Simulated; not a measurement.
# Sr3MgC2: one candidate of a structure search, part 2 of 3

Aim: relax a trial structure of Sr3MgC2 and see where it ends.

DFT PBE, scalar-relativistic, plane waves, PAW. The steps go on from the part before.

**4. Coarse relaxation**

input.yaml reads:

```yaml
crystal:
  lattice:
    - [2.95801209, 1.70780907, 4.16863407]
    - [-2.95801209, 1.70780907, 4.16863407]
    - [0.0, -3.41561815, 4.16863407]
  atoms:
    - { symbol: Sr, position: [0.5, 0.0, 0.5] }
    - { symbol: Sr, position: [0.5, 0.5, 0.0] }
    - { symbol: Sr, position: [0.0, 0.5, 0.5] }
    - { symbol: Mg, position: [0.5, 0.5, 0.5] }
    - { symbol: C, position: [0.87122333, 0.87122333, 0.87122333] }
    - { symbol: C, position: [0.12877667, 0.12877667, 0.12877667] }
basis:
  ecutwfc: 420
kpoints:
  mp_grid: { grid: [6, 6, 6] }
hamiltonian:
  xc: pbe
scf:
  occupations: { method: gaussian, width: 0.1 }
  lower_state_search: "off"
output:
  forces: true
  stress: true
  eigenvalues: true
relax:
  adjacent_minimum: "off"
  f_tol: 0.04
  max_steps: 70
  cell: { stress_tol: 0.4 }
```

Launch:

```bash
> dft run input.yaml --threads 1 --pin off --max-ram 2560MiB --backend cpu --events-out ev --progress --plain --runs-dir out
```

Output:

```text
Warning: RAYON_NUM_THREADS=1 ignored (pool sized by the plan → 1); use --threads N
Engine: dft, x86_64-unknown-linux-gnu
Pseudopotentials: kind: paw
Pseudopotential: Sr, paw, valence charge 10, recommended cutoff 420 eV (normal), Sr.paw
Pseudopotential: Mg, paw, valence charge 10, recommended cutoff 420 eV (normal), Mg.paw
Pseudopotential: C, paw, valence charge 4, recommended cutoff 420 eV (normal), C.paw
Functional definition: PBE
  parameter kappa = 0.804
  parameter beta = 0.06672455060314922
  exchange = pbe_x(kappa = kappa, mu = beta*pi^2/3)
  correlation = pbe_c(beta = beta)
Crystal: 6 atoms, lattice volume = 126.353 Å³
Basis set: ecut = 420 eV, 2437 PW (Γ), exchange–correlation on 80×80×80 points (8 copies of the dense FFT grid, shifted against one another)
Bands: 30, of which v1, the nominal top of the filled ones, is band 24 counted from 1 (23 counted from 0)
Symmetry: 12 space group operations
Space group: R-3m (ITA 166), of the structure as read, at distance tolerance 5.0e-5 Å
k-points: 32 of 216
Non-local potential: Sr, projectors of the file, l = 0: 3, l = 1: 2, l = 2: 2
Non-local potential: Mg, projectors of the file, l = 0: 3, l = 1: 2, l = 2: 1
Non-local potential: C, projectors of the file, l = 0: 2, l = 1: 2, l = 2: 1
PAW form: soft (Blöchl's): semilocal exchange-correlation on the pseudo side does not see the compensation charge
PAW one-centre angular grid: Sr, 110 points (default); XC on 64 Gauss nodes
PAW one-centre angular grid: Mg, 110 points (default); XC on 64 Gauss nodes
PAW one-centre angular grid: C, 110 points (default); XC on 64 Gauss nodes
Initial density: superposition of atomic densities (neutral atoms: chi_scale 0, normalization atom), corrected by the library's trained network
Initial wavefunctions: pseudopotential atomic-orbital guess
Functional: x = pbe(κ = 0.804, μ = 0.2195149727645171), c = pbe(β = 0.06672455060314922)
SCF iter   1: F=—  HF=-13044.196368 eV  |F-HF|=—  |Δ(HF+E_count)|=         —  Δρ=4.72e-3  dr2=2.75e-2  ethr=1.77e-3  ⟨swp⟩=11.6  Hψ=6259  notcnv=0
preconditioner: auto → Kerker (q_TF=auto, 2.322 Å⁻¹)  [metal: Δε(μ)=0.003 eV  Ē_g=11.857 eV  σ=0.100 eV  W_gap=0.02  n_scr=20 (ndim 8)  ℏωp=18.7 eV  f_vac=0.000  D(μ)=7.01/eV (n_scr^D=58)]
SCF iter   2: F=—  HF=-13044.191947 eV  |F-HF|=—  |Δ(HF+E_count)|=   4.42e-3  Δρ=2.71e-3  dr2=1.05e-2  ethr=5.73e-5  ⟨swp⟩=1.6  Hψ=1397  notcnv=0
SCF iter   3: F=—  HF=-13044.189452 eV  |F-HF|=—  |Δ(HF+E_count)|=   2.49e-3  Δρ=5.57e-4  dr2=7.06e-4  ethr=2.19e-5  ⟨swp⟩=2.0  Hψ=1489  notcnv=0
SCF iter   4: F=—  HF=-13044.189409 eV  |F-HF|=—  |Δ(HF+E_count)|=   4.32e-5  Δρ=2.17e-4  dr2=6.84e-5  ethr=1.47e-6  ⟨swp⟩=2.0  Hψ=1393  notcnv=0
SCF iter   5: F=—  HF=-13044.189413 eV  |F-HF|=—  |Δ(HF+E_count)|=   3.89e-6  Δρ=4.74e-5  dr2=5.25e-6  ethr=1.42e-7  ⟨swp⟩=2.2  Hψ=1365  notcnv=0
SCF iter   6: F=—  HF=-13044.189412 eV  |F-HF|=—  |Δ(HF+E_count)|=   4.47e-7  Δρ=1.20e-5  dr2=3.04e-7  ethr=1.09e-8  ⟨swp⟩=2.2  Hψ=1481  notcnv=0
SCF iter   7: F=-13044.189412 eV  HF=-13044.189412 eV  |F-HF|=3.67e-8  |Δ(HF+E_count)|=   5.14e-8  Δρ=5.06e-6  dr2=5.22e-8  ethr=2.08e-10  ⟨swp⟩=10.0  Hψ=5207  notcnv=0
SCF 1 converged in 7 iterations: F = -13044.189412 eV  dr2 = 5.22e-8
relax step   1: F+E_penalty+E_count = -13044.18941211 eV  Δ(F+E_penalty+E_count) = +0.000e0 eV  max|allowed force component| = 1.596e-1 eV/Å  Δτ_max = 0.0000 Å  P = +9.381 GPa  Ω = 126.353 Å³  (7 SCF iters, dr2 threshold 1.00e-7 eV, accepted)
[... from here on, the SCF cycles and remarks between the steps are left out ...]
relax step   2: F+E_penalty+E_count = -13044.95105942 eV  Δ(F+E_penalty+E_count) = -7.616e-1 eV  max|allowed force component| = 3.291e-1 eV/Å  Δτ_max = 0.0291 Å  P = +5.214 GPa  Ω = 141.506 Å³  energy of the carried Pulay correction = -6.575e-3 eV  (7 SCF iters, dr2 threshold 6.00e-7 eV, accepted)
relax step   3: F+E_penalty+E_count = -13045.58167637 eV  Δ(F+E_penalty+E_count) = -6.306e-1 eV  max|allowed force component| = 7.753e-1 eV/Å  Δτ_max = 0.1310 Å  P = +3.103 GPa  Ω = 155.841 Å³  energy of the carried Pulay correction = -1.215e-2 eV  (8 SCF iters, dr2 threshold 6.00e-7 eV, accepted)
relax step   4: F+E_penalty+E_count = -13046.10459187 eV  Δ(F+E_penalty+E_count) = -5.229e-1 eV  max|allowed force component| = 7.857e-1 eV/Å  Δτ_max = 0.1955 Å  P = +2.481 GPa  Ω = 164.396 Å³  energy of the carried Pulay correction = -1.522e-2 eV  (8 SCF iters, dr2 threshold 6.00e-7 eV, accepted)
relax step   5: F+E_penalty+E_count = -13046.53227523 eV  Δ(F+E_penalty+E_count) = -4.277e-1 eV  max|allowed force component| = 6.232e-1 eV/Å  Δτ_max = 0.1951 Å  P = +2.189 GPa  Ω = 172.629 Å³  energy of the carried Pulay correction = -1.801e-2 eV  (8 SCF iters, dr2 threshold 6.00e-7 eV, accepted)
relax step   6: F+E_penalty+E_count = -13046.93101389 eV  Δ(F+E_penalty+E_count) = -3.987e-1 eV  max|allowed force component| = 5.362e-1 eV/Å  Δτ_max = 0.1952 Å  P = +1.874 GPa  Ω = 183.019 Å³  energy of the carried Pulay correction = -2.132e-2 eV  (8 SCF iters, dr2 threshold 6.00e-7 eV, accepted)
relax step   7: F+E_penalty+E_count = -13047.32070494 eV  Δ(F+E_penalty+E_count) = -3.897e-1 eV  max|allowed force component| = 5.571e-1 eV/Å  Δτ_max = 0.1951 Å  P = +1.601 GPa  Ω = 194.249 Å³  energy of the carried Pulay correction = -2.467e-2 eV  (7 SCF iters, dr2 threshold 6.00e-7 eV, accepted)
relax step   8: F+E_penalty+E_count = -13047.66365321 eV  Δ(F+E_penalty+E_count) = -3.429e-1 eV  max|allowed force component| = 4.965e-1 eV/Å  Δτ_max = 0.1950 Å  P = +1.461 GPa  Ω = 204.530 Å³  energy of the carried Pulay correction = -2.755e-2 eV  (7 SCF iters, dr2 threshold 6.00e-7 eV, accepted)
relax step   9: F+E_penalty+E_count = -13047.96706465 eV  Δ(F+E_penalty+E_count) = -3.034e-1 eV  max|allowed force component| = 4.555e-1 eV/Å  Δτ_max = 0.1943 Å  P = +1.055 GPa  Ω = 216.376 Å³  energy of the carried Pulay correction = -3.065e-2 eV  (7 SCF iters, dr2 threshold 6.00e-7 eV, accepted)
relax step  10: F+E_penalty+E_count = -13048.20398192 eV  Δ(F+E_penalty+E_count) = -2.369e-1 eV  max|allowed force component| = 3.760e-1 eV/Å  Δτ_max = 0.1906 Å  P = +0.936 GPa  Ω = 225.232 Å³  energy of the carried Pulay correction = -3.284e-2 eV  (7 SCF iters, dr2 threshold 6.00e-7 eV, accepted)
relax step  11: F+E_penalty+E_count = -13048.46048110 eV  Δ(F+E_penalty+E_count) = -2.565e-1 eV  max|allowed force component| = 5.218e-1 eV/Å  Δτ_max = 0.1956 Å  P = +0.234 GPa  Ω = 235.114 Å³  energy of the carried Pulay correction = -3.517e-2 eV  (7 SCF iters, dr2 threshold 6.00e-7 eV, accepted)
relax step  12: F+E_penalty+E_count = -13048.77365111 eV  Δ(F+E_penalty+E_count) = -3.132e-1 eV  max|allowed force component| = 7.310e-1 eV/Å  Δτ_max = 0.1949 Å  P = +0.164 GPa  Ω = 238.660 Å³  energy of the carried Pulay correction = -3.598e-2 eV  (7 SCF iters, dr2 threshold 6.00e-7 eV, accepted)
relax step  13: F+E_penalty+E_count = -13049.23226990 eV  Δ(F+E_penalty+E_count) = -4.586e-1 eV  max|allowed force component| = 1.102e0 eV/Å  Δτ_max = 0.1949 Å  P = +0.093 GPa  Ω = 240.544 Å³  energy of the carried Pulay correction = -3.640e-2 eV  (7 SCF iters, dr2 threshold 6.00e-7 eV, accepted)
relax step  14: F+E_penalty+E_count = -13049.60967519 eV  Δ(F+E_penalty+E_count) = -3.774e-1 eV  max|allowed force component| = 1.467e0 eV/Å  Δτ_max = 0.2000 Å  P = -0.919 GPa  Ω = 256.613 Å³  energy of the carried Pulay correction = -3.984e-2 eV  (7 SCF iters, dr2 threshold 6.00e-7 eV, accepted)
relax step  15: F+E_penalty+E_count = -13050.15277264 eV  Δ(F+E_penalty+E_count) = -5.431e-1 eV  max|allowed force component| = 1.610e0 eV/Å  Δτ_max = 0.2000 Å  P = -0.753 GPa  Ω = 263.494 Å³  energy of the carried Pulay correction = -4.123e-2 eV  (7 SCF iters, dr2 threshold 6.00e-7 eV, accepted)
relax step  16: F+E_penalty+E_count = -13050.69862595 eV  Δ(F+E_penalty+E_count) = -5.459e-1 eV  max|allowed force component| = 4.420e-1 eV/Å  Δτ_max = 0.1965 Å  P = +0.297 GPa  Ω = 259.739 Å³  energy of the carried Pulay correction = -4.048e-2 eV  (7 SCF iters, dr2 threshold 6.00e-7 eV, accepted)
relax step  17: F+E_penalty+E_count = -13050.84356796 eV  Δ(F+E_penalty+E_count) = -1.449e-1 eV  max|allowed force component| = 5.415e-1 eV/Å  Δτ_max = 0.1625 Å  P = +0.459 GPa  Ω = 268.599 Å³  energy of the carried Pulay correction = -4.223e-2 eV  (7 SCF iters, dr2 threshold 6.00e-7 eV, accepted)
relax step  18: F+E_penalty+E_count = -13050.96604455 eV  Δ(F+E_penalty+E_count) = -1.225e-1 eV  max|allowed force component| = 2.553e-1 eV/Å  Δτ_max = 0.0278 Å  P = +0.392 GPa  Ω = 273.925 Å³  energy of the carried Pulay correction = -4.326e-2 eV  (6 SCF iters, dr2 threshold 6.00e-7 eV, accepted)
relax step  19: F+E_penalty+E_count = -13051.00502576 eV  Δ(F+E_penalty+E_count) = -3.898e-2 eV  max|allowed force component| = 1.433e-1 eV/Å  Δτ_max = 0.0874 Å  P = -0.665 GPa  Ω = 285.792 Å³  energy of the carried Pulay correction = -4.544e-2 eV  (6 SCF iters, dr2 threshold 6.00e-7 eV, accepted)
relax step  20: F+E_penalty+E_count = -13051.02642047 eV  Δ(F+E_penalty+E_count) = -2.139e-2 eV  max|allowed force component| = 5.377e-3 eV/Å  Δτ_max = 0.0173 Å  P = -0.088 GPa  Ω = 283.748 Å³  energy of the carried Pulay correction = -4.508e-2 eV  (6 SCF iters, dr2 threshold 6.00e-7 eV, accepted)
relax step  21: F+E_penalty+E_count = -13052.56758920 eV  Δ(F+E_penalty+E_count) = -1.541e0 eV  max|allowed force component| = 4.523e-3 eV/Å  Δτ_max = 0.0000 Å  P = +3.941 GPa  Ω = 283.748 Å³  stress off target by 4.61e0 GPa  SCF on the basis re-selected at this cell (its energy is not comparable with the rows above)  (9 SCF iters)
relax step  22: F+E_penalty+E_count = -13053.05879921 eV  Δ(F+E_penalty+E_count) = -4.912e-1 eV  max|allowed force component| = 1.323e-1 eV/Å  Δτ_max = 0.0144 Å  P = +1.103 GPa  Ω = 317.467 Å³  energy of the carried Pulay correction = -1.102e-2 eV  (7 SCF iters, dr2 threshold 6.00e-7 eV, accepted)
relax step  23: F+E_penalty+E_count = -13053.11791189 eV  Δ(F+E_penalty+E_count) = -5.911e-2 eV  max|allowed force component| = 7.340e-2 eV/Å  Δτ_max = 0.0204 Å  P = -0.272 GPa  Ω = 338.132 Å³  energy of the carried Pulay correction = -2.054e-2 eV  (7 SCF iters, dr2 threshold 6.00e-7 eV, accepted)
relax step  24: F+E_penalty+E_count = -13053.12570550 eV  Δ(F+E_penalty+E_count) = -7.794e-3 eV  max|allowed force component| = 8.263e-3 eV/Å  Δτ_max = 0.0028 Å  P = -0.030 GPa  Ω = 333.589 Å³  energy of the carried Pulay correction = -1.853e-2 eV  (6 SCF iters, dr2 threshold 3.37e-7 eV, accepted)
relax step  25: F+E_penalty+E_count = -13053.14732257 eV  Δ(F+E_penalty+E_count) = -2.162e-2 eV  max|allowed force component| = 9.283e-3 eV/Å  Δτ_max = 0.0000 Å  P = +0.006 GPa  Ω = 333.589 Å³  stress off target by 2.26e-2 GPa  SCF on the basis re-selected at this cell (its energy is not comparable with the rows above)  (5 SCF iters)
basis re-selected at this cell: Δ(F+E_penalty+E_count) = -2.162e-2 eV, ΔP = +0.036 GPa vs the last step (what re-selecting the basis moved, of the pressure what is left beyond the Pulay correction that the steps carried, after the strain that the cell walked since its last selection, with what the two solves' SCF thresholds leave and, on support functions, any second-order correction that the steps lacked; it is no measure of the basis error at this ecutwfc). The dense FFT grid was sized anew with the basis: this SCF ran on 50×50×50 points, the steps before it on 48×48×48, so part of this shift can come from that change (see relax.cell in the input reference). This SCF's stress stands 2.26e-2 GPa from its target on what of the cell is left free (relax.cell.stress_tol is 4.00e-1 GPa) and its largest allowed force component is 9.28e-3 eV/Å (relax.f_tol is 4.00e-2 eV/Å): within both
SCF converged after 5 iterations
Free energy (F): -13053.147323 eV
Harris-Foulkes:  -13053.147323 eV  (|F-HF|=1.40e-9)
Internal energy: -13053.119761 eV  (E = F + TS)
E sigma→0 (E₀):  -13053.133542 eV
Entropy (-TS):   -0.027562 eV (-4.594 meV/atom)
Fermi energy:    1.894753 eV
--- Per-component energies (eV) ---
  E_band       = -881.470750
  E_kinetic    = 972.859035
  E_local      = -6195.117858  (includes V_loc(G=0)·N_el)
  E_nonlocal   = 756.630456
  E_hartree    = 2188.430243
  E_xc         = -638.452852
  E_vxc        = -633.657607  (∫ρ·V_xc dr)
  E_paw        = -8571.976775  (= ΣΔE_a)
  E_vpaw       = -159.045772  (= ΣTr[D̂ρ^β])
  E_aug_tail   = 0.000000  (compensation charges beyond the density's cutoff)
  E_ewald      = -1565.492011
  E_smearing   = -0.027562  (= −TS)
  E_closure    = -0.000000  (closes the sum)
  Σ components = -13053.147323   (vs F -13053.147323, Δ=0.00e0)
--- Forces (eV/Å), atoms counted from 1 ---
  atom   1  Sr     0.00000000     0.00000000     0.00000000
  atom   2  Sr    -0.00000000     0.00000000     0.00000000
  atom   3  Sr     0.00000000     0.00000000     0.00000000
  atom   4  Mg     0.00000000    -0.00000000    -0.00000000
  atom   5  C     -0.00000000     0.00000000    -0.00928312
  atom   6  C     -0.00000000    -0.00000000     0.00928312
  max |Σ_I F_I| component: 1.16e-17 eV/Å
--- Stress (GPa, compression-positive) ---
        0.019637      -0.000000      -0.000000
       -0.000000       0.019637       0.000000
       -0.000000       0.000000      -0.022567
  P = ⅓ Tr σ = 0.0056 GPa (0.056 kbar)
--- Band table (eV; the first three rows and the last of 32) ---
  k-point 0: bands = ["-72.7339", "-39.5488", "-39.5488", "-39.3737", "-33.6317", "-33.6229", "-33.6229", "-15.8272", "-15.8272", "-15.8243", "-15.7999", "-15.7999", "-15.7709", "-15.6499", "-15.3953", "-15.3953", "-6.8202", "-5.5625", "-0.2884", "0.5138", "0.5138", "0.9368", "1.5665", "1.6431", "1.6431", "3.3087", "3.3087", "3.8443", "4.5476", "4.5476"]
[... 3 lines left out ...]
--- Relaxed structure (23 steps of the walk, 23 accepted, 2 SCFs on fresh bases) ---
  F+E_penalty+E_count = -13053.14732257 eV   max|allowed force component| = 9.283e-3 eV/Å   (the final SCF, on the basis selected at the relaxed cell)
  cell:  # Å, volume = 333.5895 Å³
    - [4.280252840270745, 2.4712051274284343, 5.256332772411353]
    - [-4.280252840270745, 2.4712051274284343, 5.256332772411353]
    - [-1.0969430638980667e-33, -4.942410261161491, 5.256332769447306]
  atoms:
    - { symbol: Sr, position: [0.5, 0.0, 0.49999999999999994] }
    - { symbol: Sr, position: [0.5, 0.5, 5.551115123125783e-17] }
    - { symbol: Sr, position: [0.0, 0.5, 0.49999999999999994] }
    - { symbol: Mg, position: [0.5000000000000001, 0.5000000000000001, 0.5] }
    - { symbol: C, position: [0.6322205493915376, 0.6322205493915376, 0.6322205493915375] }
    - { symbol: C, position: [0.3677794506084627, 0.3677794506084627, 0.36777945060846257] }
```

It took 7.3 min on 1 thread of Intel Xeon at 2.50GHz (Skylake/Cascade Lake), shared host; peak memory 0.64 GiB.

The steps of the relaxation:

```
step  energy from step 1 (eV/cell)  largest force component (eV/Å)  pressure (GPa)  volume (Å³)
   1                        0.0000                          0.1596            9.38       126.35
   2                       -0.7616                          0.3291            5.21       141.51
   3                       -1.3923                          0.7753            3.10       155.84
   4                       -1.9152                          0.7857            2.48       164.40
   5                       -2.3429                          0.6232            2.19       172.63
   6                       -2.7416                          0.5362            1.87       183.02
   7                       -3.1313                          0.5571            1.60       194.25
   8                       -3.4742                          0.4965            1.46       204.53
   9                       -3.7777                          0.4555            1.06       216.38
  10                       -4.0146                          0.3760            0.94       225.23
  11                       -4.2711                          0.5218            0.23       235.11
  12                       -4.5842                          0.7310            0.16       238.66
  13                       -5.0429                          1.1024            0.09       240.54
  14                       -5.4203                          1.4671           -0.92       256.61
  15                       -5.9634                          1.6096           -0.75       263.49
  16                       -6.5092                          0.4420            0.30       259.74
  17                       -6.6542                          0.5415            0.46       268.60
  18                       -6.7766                          0.2553            0.39       273.93
  19                       -6.8156                          0.1433           -0.66       285.79
  20                       -6.8370                          0.0054           -0.09       283.75
  21                       -8.3782                          0.0045            3.94       283.75
  22                       -8.8694                          0.1323            1.10       317.47
  23                       -8.9285                          0.0734           -0.27       338.13
  24                       -8.9363                          0.0083           -0.03       333.59
  25                       -8.9579                          0.0093            0.01       333.59
```

Step 1 is the start. Steps 21, 25 each repeat the geometry before them on a plane-wave basis chosen anew, so the energy can jump there without any move.

Lengths and angles in the start's conventional setting:

|  | before | after | change |
| --- | --- | --- | --- |
| a (Å) | 5.916 | 8.561 | +44.7 % |
| b (Å) | 5.916 | 8.561 | +44.7 % |
| c (Å) | 12.506 | 15.769 | +26.1 % |
| volume (Å³/atom) | 21.06 | 55.60 | +164.0 % |
| shortest distance (Å) | 2.695 | 2.085 | -22.6 % |
| space group (0.01 Å) | R-3m | R-3m | same |

Forces and stress were held to the start's 12 operations: a distortion of lower symmetry was not tested.

**5. Spin check on a coarse mesh**

input.yaml reads:

```yaml
crystal:
  lattice:
    - [4.2802528403, 2.4712051295, 5.2563327714]
    - [-4.2802528403, 2.4712051295, 5.2563327714]
    - [0.0, -4.9424102591, 5.2563327714]
  atoms:
    - { symbol: Sr, position: [0.5, 0.0, 0.5] }
    - { symbol: Sr, position: [0.5, 0.5, 0.0] }
    - { symbol: Sr, position: [0.0, 0.5, 0.5] }
    - { symbol: Mg, position: [0.5, 0.5, 0.5] }
    - { symbol: C, position: [0.6322205494, 0.6322205494, 0.6322205494], spin: 1.0 }
    - { symbol: C, position: [0.3677794506, 0.3677794506, 0.3677794506], spin: 1.0 }
basis:
  ecutwfc: 420
kpoints:
  mp_grid: { grid: [3, 3, 3] }
hamiltonian:
  xc: pbe
scf:
  occupations: { method: gaussian, width: 0.1 }
  lower_state_search: "off"
output:
  forces: true
  stress: true
  eigenvalues: true
  populations: true
magnetization:
  spin_polarized: true
```

Launch:

```bash
> dft run input.yaml --threads 1 --pin off --max-ram 2560MiB --backend cpu --events-out ev --progress --plain --runs-dir out
```

Output, shortened:

```text
[...]
SCF converged after 20 iterations
Magnetization: 0.2467 μB (24.1233 up, 23.8767 down)
Absolute magnetization: 0.3114 μB (∫|ρ↑−ρ↓|, with the PAW one-centre terms)
Spin contamination: 0.0045 ħ² per cell (⟨S²⟩ above its minimum at these occupations)
[...]
        0.000000       0.000000      -0.051807
  P = ⅓ Tr σ = -0.0173 GPa (-0.173 kbar)
--- Band table (eV; the first three rows and the last of 12) ---
[...]
--- Löwdin populations: 6 sites ---
  site symbol       q [e]    m [muB]
     0     Sr      8.5732    -0.0091
     1     Sr      8.5732    -0.0091
     2     Sr      8.5732    -0.0091
     3     Mg      8.8170    -0.0051
     4      C      6.0002     0.1394
     5      C      6.0002     0.1394
  spilling = 0.030479 (of n_electrons = 48.000000)
```

It took 31 s on 1 thread of Intel Xeon at 2.50GHz (Skylake/Cascade Lake), shared host; peak memory 0.58 GiB.

By site:

```
atom  moment in the atom's sphere (μB)  Löwdin electrons
 Sr1                              0.01              8.57
 Sr2                              0.01              8.57
 Sr3                              0.01              8.57
 Mg4                              0.00              8.82
  C5                              0.07              6.00
  C6                              0.07              6.00
```

The Löwdin counts miss 1.46 of the 48 electrons, which the atomic orbitals do not span, so they are no charges.

The same cell is solved with trial moments on C. The largest site moment that stays is 0.07 μB and the cell's total 0.25 μB. The workflow keeps spin only above 0.25 μB on a site, so the next run goes without spin.

[end of part 2 of 3]
